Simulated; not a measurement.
**SnPd3: stress in a strained cell**

Aim: deform SnPd3 (zz strain of -1 %) and compute stress, forces and field gradients with LAPW, PAW and all-electron datasets made for the crystal.

Computed with an electronic-structure code (DFT PBEsol, scalar-relativistic, unless a step's input says otherwise).

### 1 The structure to begin with

It takes space group Pm-3m (No. 221, cubic). The conventional cell has a = 3.967 Å, b = 3.967 Å, c = 3.967 Å, α = 90.00°, β = 90.00°, γ = 90.00°. Sn (site symmetry m-3m) is surrounded by 12 Pd at 2.81 Å. Around Pd (site symmetry 4/mmm) lie 4 Sn at 2.81 Å and 8 Pd at 2.81 Å.

Structure file:

```xyz
4
Lattice="3.9670 0.0000 0.0000 0.0000 3.9670 0.0000 0.0000 0.0000 3.9670" Properties=species:S:1:pos:R:3 pbc="T T T"
Sn    0.0000    0.0000    0.0000
Pd    1.9835    1.9835    0.0000
Pd    0.0000    1.9835    1.9835
Pd    1.9835    0.0000    1.9835
```

Atoms are numbered in the order of the input: Sn1, Pd2, Pd3, Pd4.

### 2 The deformed structure

Space group Pm-3m before, P4/mmm after.

### 3 All-electron LAPW

File input.yaml:

```yaml
crystal:
  lattice:
    - [3.967, 0.0, 0.0]
    - [0.0, 3.967, 0.0]
    - [0.0, 0.0, 3.92733]
  atoms:
    - { symbol: Sn, position: [0.0, 0.0, 0.0] }
    - { symbol: Pd, position: [0.5, 0.5, 0.0] }
    - { symbol: Pd, position: [0.0, 0.5, 0.5] }
    - { symbol: Pd, position: [0.5, 0.0, 0.5] }
kpoints:
  mp_grid: { grid: [8, 8, 8] }
  band_path:
    path:
      - [0.0, 0.0, 0.0]
      - [0.0, 0.5, 0.0]
      - [0.5, 0.5, 0.0]
      - [0.0, 0.0, 0.0]
      - [0.0, 0.0, 0.5]
      - [0.0, 0.5, 0.5]
      - [0.5, 0.5, 0.5]
      - [0.0, 0.0, 0.5]
      - [0.0, 0.5, 0.0]
    npoints: 5
scf:
  occupations: { method: fermi_dirac, width: 0.05 }
hamiltonian:
  xc: pbesol
  pseudopotentials: { kind: all_electron, lapw: { basis_error: 0.001 } }
output:
  forces: true
  stress: true
  eigenvalues: true
```

Command:

```
dft run input.yaml --threads 1 --pin off --max-ram 4096MiB --backend cpu --events-out ev --progress --plain --runs-dir out
```

Output (excerpt; [...] marks lines left out):

```text
LAPW: plane waves up to 8.238 Å⁻¹, error target 1.0e-3 eV per atom; small_component_spin mean_spin; Pd in spheres of 1.395 Å, 28 of its electrons in bands, Dirac shells []; Sn in spheres of 1.396 Å, 22 of its electrons in bands, Dirac shells []
[...]
Pseudopotentials: kind: all_electron
Pseudopotential: Sn, LAPW, valence charge 22, Koelling and Harmon's equation, gaussian nucleus
Pseudopotential: Pd, LAPW, valence charge 28, Koelling and Harmon's equation, gaussian nucleus
Functional definition: PBEsol
[...]
Crystal: 4 atoms, lattice volume = 61.805 Å³
Basis set: ecut = 258.5633031792666 eV, 603 PW (Γ), exchange–correlation at level 2
Bands: 64, of which v1, the nominal top of the filled ones, is band 53 counted from 1 (52 counted from 0)
Symmetry: 16 space group operations
Space group: P4/mmm (ITA 123), of the structure as read, at distance tolerance 4.0e-5 Å
k-points: 75 of 512
[...]
SCF iter   1: F=—  HF=-579742.798831 eV  |F-HF|=—  |Δ(HF+E_count)|=         —  Δρ=5.63e-2  dr2=2.47e0  ethr=2.32e-3  ⟨swp⟩=2.0  Hψ=30609  notcnv=0
[...]
the basis was enlarged: its passes take 412.2 KiB over the memory plan, 1 of 1 planned eigensolver slots
[...]
SCF iter  12: F=-579738.668640 eV  HF=-579738.668640 eV  |F-HF|=3.43e-8  |Δ(HF+E_count)|=   2.41e-8  Δρ=3.50e-6  dr2=1.69e-8  ethr=1.06e-10  ⟨swp⟩=2.0  Hψ=13714  notcnv=0
[...]
NSCF: frozen V_eff on 41 k-points
SCF converged after 12 iterations
Free energy (F): -579738.668640 eV
[...]
E sigma→0 (E₀):  -579738.664862 eV
Entropy (-TS):   -0.007557 eV (-1.889 meV/atom)
Fermi energy:    21.905032 eV
[...]
--- Forces (eV/Å), atoms counted from 1 ---
  atom   1  Sn     0.00000000     0.00000000     0.00000000
  atom   2  Pd    -0.00000000     0.00000000     0.00000000
  atom   3  Pd    -0.00000000     0.00000000     0.00000000
  atom   4  Pd     0.00000000     0.00000000     0.00000000
[...]
--- Stress (GPa, compression-positive) ---
        2.507916       0.000000       0.000000
        0.000000       2.507916       0.000000
        0.000000       0.000000       3.535784
  P = ⅓ Tr σ = 2.8505 GPa (28.505 kbar)
--- Band table (eV; the first three rows and the last of 75) ---
[...]
```

Wall time 48 s (1 thread of AMD EPYC 9R45 (Zen 5), shared host); peak memory 0.93 GiB.

This run gives: pressure 2.85 GPa; no gap.

### 4 Frozen-core PAW

File input.yaml:

```yaml
crystal:
  lattice:
    - [3.967, 0.0, 0.0]
    - [0.0, 3.967, 0.0]
    - [0.0, 0.0, 3.92733]
  atoms:
    - { symbol: Sn, position: [0.0, 0.0, 0.0] }
    - { symbol: Pd, position: [0.5, 0.5, 0.0] }
    - { symbol: Pd, position: [0.0, 0.5, 0.5] }
    - { symbol: Pd, position: [0.5, 0.0, 0.5] }
kpoints:
  mp_grid: { grid: [8, 8, 8] }
scf:
  occupations: { method: fermi_dirac, width: 0.05 }
hamiltonian:
  xc: pbesol
  pseudopotentials: { kind: paw }
output:
  forces: true
  stress: true
  eigenvalues: true
  efg: { contact_densities: true }
```

Command:

```
dft run input.yaml --threads 1 --pin off --max-ram 4096MiB --backend cpu --events-out ev --progress --plain --runs-dir out
```

Output (excerpt; [...] marks lines left out):

```text
Pd, Sn: output.efg is read without spin–orbit coupling, which moves field gradients at and beside such atoms by some per cent and up to a factor of two; PAW files take it under magnetization.noncollinear and magnetization.spin_orbit
[...]
Pseudopotentials: kind: paw
Pseudopotential: Sn, paw, valence charge 14, recommended cutoff 420 eV (normal)
Pseudopotential: Pd, paw, valence charge 18, recommended cutoff 420 eV (normal)
[... 1 set-up line as earlier in the session ...]
[...]
Crystal: 4 atoms, lattice volume = 61.805 Å³
Basis set: ecut = 420 eV, 1213 PW (Γ), exchange–correlation on 54×54×54 points (8 copies of the dense FFT grid, shifted against one another)
Bands: 41, of which v1, the nominal top of the filled ones, is band 34 counted from 1 (33 counted from 0)
[... 2 set-up lines as earlier in the session ...]
k-points: 75 of 512
[...]
--- Stress (GPa, compression-positive) ---
        2.552490       0.000000       0.000000
        0.000000       2.552490       0.000000
        0.000000       0.000000       3.579196
  P = ⅓ Tr σ = 2.8947 GPa (28.947 kbar)
--- PAW observables at the nuclei: V_zz in 10²¹ V/m², potentials from the cell's mean, atoms counted from 1 ---
  atom   1  Sn V_zz =    -0.169170   η = 0.0000   by run symmetry: allowed
            electrostatic potential = -8182.783486 V   contact ρ = 1234557.020867 e/Å³
  atom   2  Pd V_zz =    -8.465478   η = 0.0000   by run symmetry: allowed
            electrostatic potential = -7255.993136 V   contact ρ = 864340.281668 e/Å³
  atom   3  Pd V_zz =    -8.444058   η = 0.0331   by run symmetry: allowed
            electrostatic potential = -7255.968365 V   contact ρ = 864340.533356 e/Å³
  atom   4  Pd V_zz =    -8.444058   η = 0.0331   by run symmetry: allowed
            electrostatic potential = -7255.968365 V   contact ρ = 864340.533356 e/Å³
--- Band table (eV; the first three rows and the last of 75) ---
[...]
```

Run time: 4.4 s. Hardware: 1 thread of AMD EPYC 9R45 (Zen 5), shared host; peak memory 0.54 GiB.

In short: pressure 2.89 GPa; no gap; Vzz Sn1 -0.17 (η = 0.00), Pd2 -8.47 (η = 0.00), Pd3 -8.44 (η = 0.03) (10²¹ V/m²).

### 5 Datasets made for this crystal

input.yaml: that of step 4 with these lines changed.

```diff
@@ -16,3 +16,3 @@
   xc: pbesol
-  pseudopotentials: { kind: paw }
+  pseudopotentials: { kind: all_electron, datasets: crystal }
 output:
```

Command:

```
dft run input.yaml --threads 1 --pin off --max-ram 4096MiB --backend cpu --events-out ev --progress --plain --runs-dir out
```

Output (excerpt; [...] marks lines left out):

```text
[...]
Pd, Sn: output.efg is read without spin–orbit coupling, which moves field gradients at and beside such atoms by some per cent and up to a factor of two; PAW files take it under magnetization.noncollinear and magnetization.spin_orbit
[...]
[... 1 set-up line as earlier in the session ...]
Pseudopotential: Sn, paw, valence charge 22, recommended cutoff 260 eV (normal), Koelling and Harmon's equation, gaussian nucleus
Pseudopotential: Pd, paw, valence charge 18, recommended cutoff 260 eV (normal), Koelling and Harmon's equation, gaussian nucleus
[... 1 set-up line as earlier in the session ...]
[...]
Crystal: 4 atoms, lattice volume = 61.805 Å³
Basis set: ecut = 260 eV, 611 PW (Γ), exchange–correlation on 48×48×48 points (8 copies of the dense FFT grid, shifted against one another)
Bands: 46, of which v1, the nominal top of the filled ones, is band 38 counted from 1 (37 counted from 0)
[...]
--- Stress (GPa, compression-positive) ---
        2.508354       0.000000       0.000000
        0.000000       2.508354       0.000000
        0.000000       0.000000       3.536206
  P = ⅓ Tr σ = 2.8510 GPa (28.510 kbar)
--- PAW observables at the nuclei: V_zz in 10²¹ V/m², potentials from the cell's mean, atoms counted from 1 ---
  atom   1  Sn V_zz =    -0.171726   η = 0.0000   by run symmetry: allowed
            electrostatic potential = -8180.778744 V   contact ρ = 1234456.674638 e/Å³
  atom   2  Pd V_zz =    -8.476331   η = 0.0000   by run symmetry: allowed
            electrostatic potential = -7254.151477 V   contact ρ = 864342.074010 e/Å³
  atom   3  Pd V_zz =    -8.451859   η = 0.0340   by run symmetry: allowed
            electrostatic potential = -7254.126286 V   contact ρ = 864342.323497 e/Å³
  atom   4  Pd V_zz =    -8.451859   η = 0.0340   by run symmetry: allowed
            electrostatic potential = -7254.126286 V   contact ρ = 864342.323505 e/Å³
--- Band table (eV; the first three rows and the last of 75) ---
[...]
```

It took 22 s on 1 thread of AMD EPYC 9R45 (Zen 5), shared host; peak memory 1.1 GiB.

In short: pressure 2.85 GPa; no gap; Vzz Sn1 -0.17 (η = 0.00), Pd2 -8.48 (η = 0.00), Pd3 -8.45 (η = 0.03) (10²¹ V/m²).

### 6 Stress and forces compared

Stress (GPa, compression positive):

```tsv
method	xx	yy	zz	yz	xz	xy
LAPW	2.51	2.51	3.54	0.00	0.00	0.00
PAW	2.55	2.55	3.58	0.00	0.00	0.00
crystal datasets	2.51	2.51	3.54	0.00	0.00	0.00
```

```
          method  pressure (GPa)  Vzz Sn1 (10²¹ V/m²)  Vzz Pd2 (10²¹ V/m²)  Vzz Pd3 (10²¹ V/m²)  SCF cycles, by the record's count
            LAPW            2.85                    –                    –                    –                                 12
             PAW            2.89                -0.17                -8.47                -8.44                                  6
crystal datasets            2.85                -0.17                -8.48                -8.45                                 14
```

### 7 Outcome

| quantity | value |
| --- | --- |
| pressure | LAPW 2.85, PAW 2.89, crystal datasets 2.85 GPa |
| largest shear or deviatoric stress (LAPW) | 0.69 GPa |

**Reading.** The largest part of the stress beyond the pressure is 0.69 GPa in size, in the zz component; the atoms are carried along and not relaxed. No run of the undeformed cell stands beside it, so pressure and stress hold what the given cell had before the change, as far as its symmetry allows. PAW: stress within 0.05 GPa of LAPW. Crystal datasets: stress within 0.01 GPa of LAPW.
